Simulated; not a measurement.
# Al₂Ru: a line through an energy map

Aim: follow the energy of Al2Ru (I4/mmm, No. 139; 3 atoms in the cell) along one coordinate, total spin moment of the cell, held fixed, with the other held at volume per atom = 12.25 Å³.

Computed with an electronic-structure code (DFT LDA, scalar-relativistic, plane waves, PAW, unless a step's input says otherwise).

28 further runs of the same task are left out: 28 set aside as unsound or not needed.

**1. The system as given**

Symmetry: I4/mmm, No. 139, tetragonal system. Conventional cell: a = 3.099 Å, b = 3.099 Å, c = 8.351 Å, α = 90.00°, β = 90.00°, γ = 90.00°. Al (site symmetry 4mm) is surrounded by 5 Ru at 2.56 to 2.85 Å and 5 Al at 2.66 to 2.67 Å. Around Ru (site symmetry 4/mmm) lie 10 Al at 2.56 to 2.85 Å.

Coordinates:

```cif
data_structure
_symmetry_space_group_name_H-M 'I4/mmm'
_symmetry_Int_Tables_number 139
_cell_length_a 3.0989
_cell_length_b 3.0989
_cell_length_c 8.3506
_cell_angle_alpha 90.000
_cell_angle_beta 90.000
_cell_angle_gamma 90.000
_cell_volume 80.19
loop_
_atom_site_label
_atom_site_type_symbol
_atom_site_symmetry_multiplicity
_atom_site_Wyckoff_symbol
_atom_site_fract_x
_atom_site_fract_y
_atom_site_fract_z
_atom_site_occupancy
Al1 Al 4 e 0.50000 0.50000 0.15909 1
Ru1 Ru 2 a 0.00000 0.00000 0.00000 1
```

It goes back to an entry of the Materials Project, which need not be the stable form.

It is the result of an earlier relaxation at this level (volume 13.37 Å³/atom; gap on the mesh: none (metal)).

**2. Plan of the line**

The energy is mapped over volume and a fixed ferromagnetic moment.

- volume per atom: 7 values from 10.02 to 16.71 Å³
- total spin moment of the cell, held fixed: 9 values from 0.000 to 1.500 μB

Nothing else is relaxed (shape and fractional coordinates fixed). Points are written as (first, second).

**3. Point (12.25 Å³, 0.000 μB)**

File input.yaml:

```yaml
crystal:
  lattice:
    - [-1.5051732418, 1.5051732418, 4.0559750373]
    - [1.5051732418, -1.5051732418, 4.0559750373]
    - [1.5051732418, 1.5051732418, -4.0559750373]
  atoms:
    - { symbol: Al, position: [0.6590860915, 0.6590860915, 0.0] }
    - { symbol: Al, position: [0.3409139085, 0.3409139085, 0.0] }
    - { symbol: Ru, position: [0.0, 0.0, 0.0] }
basis:
  ecutwfc: 420
kpoints:
  mp_grid: { grid: [20, 20, 20] }
hamiltonian:
  xc: lda
  pseudopotentials: { kind: paw, paw: { folder: soft_1 } }
scf:
  occupations: { method: gaussian, width: 0.15 }
  lower_state_search: "off"
output:
  forces: true
  stress: true
  eigenvalues: true
```

Command:

```
dft run input.yaml --threads 4 --pin off --max-ram 8192MiB --backend cpu --events-out ev --progress --plain --runs-dir out
```

Log (excerpt; [...] marks lines left out):

```text
Warning: <dir> the record states the generating functional pbe (its physics header spells it `PBE`), which answers neither for hamiltonian.xc's functional nor for the lda family's — results may be inconsistent (PPs are generated against a specific XC)
[...]
Warning: RAYON_NUM_THREADS=4 ignored (pool sized by the plan → 4); use --threads N
[...]
Pseudopotentials: kind: paw
Pseudopotential: Al, paw, valence charge 3, recommended cutoff 420 eV (normal), <dir>
Pseudopotential: Ru, paw, valence charge 16, recommended cutoff 420 eV (normal), <dir>
Functional definition: SPW92
[...]
Crystal: 3 atoms, lattice volume = 36.756 Å³
Basis set: ecut = 420 eV, 729 PW (Γ), FFT grids on a1+a3, a2+a3, a3
Bands: 15, of which v1, the nominal top of the filled ones, is band 11 counted from 1 (10 counted from 0)
Symmetry: 16 space group operations
Space group: I4/mmm (ITA 139), of the structure as read, at distance tolerance 3.3e-5 Å
k-points: 641 of 8000
[...]
SCF iter   1: F=—  HF=-6787.714637 eV  |F-HF|=—  |Δ(HF+E_count)|=         —  Δρ=1.30e-1  dr2=7.88e0  ethr=3.10e-3  ⟨swp⟩=5.1  Hψ=50138  notcnv=0
[...]
SCF iter   7: F=-6785.918383 eV  HF=-6785.918383 eV  |F-HF|=2.55e-9  |Δ(HF+E_count)|=   2.67e-7  Δρ=4.14e-6  dr2=3.65e-9  ethr=4.55e-10  ⟨swp⟩=3.0  Hψ=36658  notcnv=0
[...]
SCF converged after 7 iterations
Free energy (F): -6785.918383 eV
[...]
E sigma→0 (E₀):  -6785.917050 eV
Entropy (-TS):   -0.002667 eV (-0.889 meV/atom)
Fermi energy:    15.781786 eV
[...]
--- Forces (eV/Å), atoms counted from 1 ---
  atom   1  Al    -0.00000000     0.00000000     0.33892627
  atom   2  Al    -0.00000000     0.00000000    -0.33892627
  atom   3  Ru     0.00000000     0.00000000     0.00000000
[...]
--- Stress (GPa, compression-positive) ---
       19.846345       0.000000       0.000000
        0.000000      19.846345       0.000000
        0.000000      -0.000000      20.810005
  P = ⅓ Tr σ = 20.1676 GPa (201.676 kbar)
--- Band table (eV; the first three rows and the last of 641) ---
  k-point 0: bands = ["-56.7902", "-26.8733", "-26.8733", "-26.8237", "4.1124", "9.6899", "11.2993", "13.5090", "13.5090", "13.8376", "14.7019", "18.6332", "20.2906", "22.2795", "22.2795"]
[...]
```

It took 3.3 s on 4 threads of Intel Xeon Platinum 8488C (Sapphire Rapids), shared host; peak memory 0.62 GiB.

**4. Grid point (12.25 Å³, 0.188 μB)**

input.yaml, as its differences from that of step 3:

```diff
@@ -8,3 +8,3 @@
     - { symbol: Al, position: [0.3409139085, 0.3409139085, 0.0] }
-    - { symbol: Ru, position: [0.0, 0.0, 0.0] }
+    - { symbol: Ru, position: [0.0, 0.0, 0.0], spin: 0.188 }
 basis:
@@ -23 +23,6 @@
   eigenvalues: true
+  populations: true
+magnetization:
+  spin_polarized: true
+  initial_magnetization: 0.1875
+  spin_locking: { lock_magnetization: hard }
```

Command:

```
dft run input.yaml --threads 4 --pin off --max-ram 8192MiB --backend cpu --events-out ev --progress --plain --runs-dir out
```

Log (excerpt; [...] marks lines left out):

```text
[...]
SCF converged after 10 iterations
Stability checked in part: among states of this total moment the steps that led to this state did not find it unstable. No probe was made; neither looks for a lower state of another moment (fixed_total_moment; see scf.lower_state_search)
Magnetization: 0.1875 μB (11.0937 up, 10.9062 down)
Absolute magnetization: 0.1875 μB (∫|ρ↑−ρ↓|, with the PAW one-centre terms)
Spin contamination: 0.0000 ħ² per cell (⟨S²⟩ above its minimum at these occupations)
Per-site moments (μB) at R_I (Å): [(0.02094199063424479, 1.0268250387287374), (0.02094199063424484, 1.0268250387287376), (0.07680968683514383, 1.0268250387287374)]
Free energy (F): -6785.871462 eV
[...]
E sigma→0 (E₀):  -6785.866726 eV
Entropy (-TS):   -0.009472 eV (-3.157 meV/atom)
Fermi energy:    15.700041 (↑ 16.107329, ↓ 15.292753) eV
[...]
--- Forces (eV/Å), atoms counted from 1 ---
  atom   1  Al     0.00000000    -0.00000000     0.26094862
  atom   2  Al     0.00000000     0.00000000    -0.26094862
  atom   3  Ru     0.00000000     0.00000000     0.00000000
[...]
--- Stress (GPa, compression-positive) ---
       20.476734       0.000000       0.000000
        0.000000      20.476734       0.000000
        0.000000      -0.000000      20.053571
  P = ⅓ Tr σ = 20.3357 GPa (203.357 kbar)
--- Band table (eV; the first three rows and the last of 1282) ---
  k-point 0 ↑: bands = ["-56.7366", "-26.8156", "-26.8156", "-26.7956", "4.0752", "9.6845", "11.3310", "13.5177", "13.5177", "13.8118", "14.7546", "18.6233", "20.2448", "22.2821", "22.2821", "22.5466"]
[...]
--- Löwdin populations: 3 sites ---
  site symbol       q [e]    m [muB]
     0     Al      2.9272     0.0510
     1     Al      2.9272     0.0510
     2     Ru     15.9977     0.0800
  spilling = 0.006719 (of n_electrons = 22.000000)
```

Wall time 11 s (4 threads of Intel Xeon Platinum 8488C (Sapphire Rapids), shared host); peak memory 0.85 GiB.

**5. The run at (12.25 Å³, 0.375 μB)**

input.yaml, as its differences from that of step 4:

```diff
@@ -8,3 +8,3 @@
     - { symbol: Al, position: [0.3409139085, 0.3409139085, 0.0] }
-    - { symbol: Ru, position: [0.0, 0.0, 0.0], spin: 0.188 }
+    - { symbol: Ru, position: [0.0, 0.0, 0.0], spin: 0.375 }
 basis:
@@ -26,3 +26,3 @@
   spin_polarized: true
-  initial_magnetization: 0.1875
+  initial_magnetization: 0.375
   spin_locking: { lock_magnetization: hard }
```

Command:

```
dft run input.yaml --threads 4 --pin off --max-ram 8192MiB --backend cpu --events-out ev --progress --plain --runs-dir out
```

Log (excerpt; [...] marks lines left out):

```text
[...]
SCF converged after 9 iterations
Stability checked in part: among states of this total moment the steps that led to this state did not find it unstable. No probe was made; neither looks for a lower state of another moment (fixed_total_moment; see scf.lower_state_search)
Magnetization: 0.3750 μB (11.1875 up, 10.8125 down)
Absolute magnetization: 0.3750 μB (∫|ρ↑−ρ↓|, with the PAW one-centre terms)
Spin contamination: 0.0001 ħ² per cell (⟨S²⟩ above its minimum at these occupations)
Per-site moments (μB) at R_I (Å): [(0.04022859486505325, 1.0268250387287374), (0.04022859486505332, 1.0268250387287376), (0.1619116467823408, 1.0268250387287374)]
Free energy (F): -6785.776483 eV
[...]
E sigma→0 (E₀):  -6785.770418 eV
Entropy (-TS):   -0.012129 eV (-4.043 meV/atom)
Fermi energy:    15.689534 (↑ 16.286621, ↓ 15.092447) eV
[...]
--- Forces (eV/Å), atoms counted from 1 ---
  atom   1  Al     0.00000000     0.00000000     0.18186702
  atom   2  Al     0.00000000    -0.00000000    -0.18186702
  atom   3  Ru     0.00000000     0.00000000    -0.00000000
[...]
--- Stress (GPa, compression-positive) ---
       21.382615       0.000000      -0.000000
        0.000000      21.382615      -0.000000
       -0.000000      -0.000000      19.409068
  P = ⅓ Tr σ = 20.7248 GPa (207.248 kbar)
--- Band table (eV; the first three rows and the last of 1282) ---
  k-point 0 ↑: bands = ["-56.6772", "-26.7647", "-26.7514", "-26.7514", "4.0395", "9.6815", "11.3674", "13.5282", "13.5282", "13.7872", "14.8109", "18.6163", "20.2009", "22.2850", "22.2850", "22.4960"]
[...]
--- Löwdin populations: 3 sites ---
  site symbol       q [e]    m [muB]
     0     Al      2.9178     0.0978
     1     Al      2.9178     0.0978
     2     Ru     16.0161     0.1695
  spilling = 0.006740 (of n_electrons = 22.000000)
```

Wall time 9.9 s (4 threads of Intel Xeon Platinum 8488C (Sapphire Rapids), shared host); peak memory 0.85 GiB.

**6. Point (12.25 Å³, 0.750 μB)**

input.yaml, as its differences from that of step 5:

```diff
@@ -8,3 +8,3 @@
     - { symbol: Al, position: [0.3409139085, 0.3409139085, 0.0] }
-    - { symbol: Ru, position: [0.0, 0.0, 0.0], spin: 0.375 }
+    - { symbol: Ru, position: [0.0, 0.0, 0.0], spin: 0.75 }
 basis:
@@ -26,3 +26,3 @@
   spin_polarized: true
-  initial_magnetization: 0.375
+  initial_magnetization: 0.75
   spin_locking: { lock_magnetization: hard }
```

Command:

```
dft run input.yaml --threads 4 --pin off --max-ram 8192MiB --backend cpu --events-out ev --progress --plain --runs-dir out
```

Log (excerpt; [...] marks lines left out):

```text
Warning: <dir> the record states the generating functional pbe (its physics header spells it `PBE`), which answers neither for hamiltonian.xc's functional nor for the lda family's — results may be inconsistent (PPs are generated against a specific XC)
[...]
Warning: output.stress: scf.convergence.dr2_threshold = 1e-7 eV (the SCF's general default) is looser than the 3e-10 eV advised for a printed stress (1e-10 eV for each atom of the cell: 3). What an SCF threshold leaves in a stress goes as its square root, and in the free energy as the [...]
Warning: RAYON_NUM_THREADS=4 ignored (pool sized by the plan → 4); use --threads N
[...]
[... 4 set-up lines as earlier in the session ...]
[...]
Crystal: 3 atoms, lattice volume = 36.756 Å³
Basis set: ecut = 420 eV, 729 PW (Γ), FFT grids on a1+a3, a2+a3, a3
Bands: 16, of which v1, the nominal top of the filled ones, is band 11 counted from 1 (10 counted from 0)
[... 1 set-up line as earlier in the session ...]
[...]
Spin contamination: 0.0004 ħ² per cell (⟨S²⟩ above its minimum at these occupations)
Per-site moments (μB) at R_I (Å): [(0.06916816874882195, 1.0268250387287374), (0.06916816874882209, 1.0268250387287376), (0.37381834160190097, 1.0268250387287374)]
Free energy (F): -6785.497210 eV
[...]
E sigma→0 (E₀):  -6785.489548 eV
Entropy (-TS):   -0.015324 eV (-5.108 meV/atom)
Fermi energy:    15.701598 (↑ 16.574166, ↓ 14.829029) eV
[...]
--- Forces (eV/Å), atoms counted from 1 ---
  atom   1  Al     0.00000000    -0.00000000     0.11532417
  atom   2  Al     0.00000000    -0.00000000    -0.11532417
  atom   3  Ru     0.00000000     0.00000000     0.00000000
[...]
--- Stress (GPa, compression-positive) ---
       23.659455      -0.000000       0.000000
       -0.000000      23.659455       0.000000
        0.000000       0.000000      19.398846
  P = ⅓ Tr σ = 22.2393 GPa (222.393 kbar)
--- Band table (eV; the first three rows and the last of 1282) ---
  k-point 0 ↑: bands = ["-56.6282", "-26.7440", "-26.7047", "-26.7047", "3.9845", "9.6624", "11.3905", "13.5164", "13.5164", "13.7466", "14.8366", "18.5901", "20.1395", "22.2735", "22.2735", "22.4229"]
[...]
--- Löwdin populations: 3 sites ---
  site symbol       q [e]    m [muB]
     0     Al      2.9091     0.1686
     1     Al      2.9091     0.1686
     2     Ru     16.0325     0.3969
  spilling = 0.006789 (of n_electrons = 22.000000)
```

Wall time 10 s (4 threads of Intel Xeon Platinum 8488C (Sapphire Rapids), shared host); peak memory 0.82 GiB.

(Continued in part 2 of 2.)
